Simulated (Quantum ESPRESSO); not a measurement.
SrMg under changes of volume

One of the cells (42.857 Å³/atom); the others are scaled copies at fixed shape and fractional positions:

```xyz
2
Lattice="0.0000 3.4995 3.4995 3.4995 0.0000 3.4995 3.4995 3.4995 0.0000" Properties=species:S:1:pos:R:3 pbc="T T T"
Sr    3.4995    3.4995    3.4995
Mg    0.0000    0.0000    0.0000
```

The cell comes from a database or a generator and needn't be the stable form of this composition.

```yaml
Program: Quantum ESPRESSO 7.5
Functional: PBE
Potentials_or_basis: SSSP 1.3 efficiency PBE
Cutoff: 748 eV
Density_cutoff: 5987 eV
k_mesh: 7 × 7 × 7
Occupations: fermi-dirac, width 0.05 eV
Spin: no spin polarisation
```

```tsv
volume (Å³/atom)	energy over the lowest point (meV/atom)	pressure (GPa)
40.286	10.94	1.2
41.143	5.34	0.8
42.000	1.76	0.5
42.857	0.04	0.1
43.714	0.00	-0.2
44.571	?	?
45.429	4.39	-0.7
```

Problem. What does the run at 44.571 Å³/atom give?

Solution. Energy over the lowest point 1.50 meV/atom; pressure -0.4 GPa.

Worked out: A Birch-Murnaghan fit of order 3 (a polynomial in V^(-2/3)) to the other rows has its minimum at 43.30 Å³/atom with B0 = V·E''(V) = 15.1 GPa and B' = 3.7. It gives 1.49 meV/atom at 44.571 Å³/atom, against the run's 1.50, and -dE/dV = -0.4 GPa, against -0.4.

Energies are extrapolated to zero smearing.

Cost: 7 timed runs behind this (PBE single point; inputs of 2 atoms) took 22 to 26 s of wall time each (median 23 s), on one thread of Arm Neoverse V2. Launch command: `OMP_NUM_THREADS=1 pw.x -in pw.in > pw.out`. The hosts were shared with other jobs, which can slow a run.
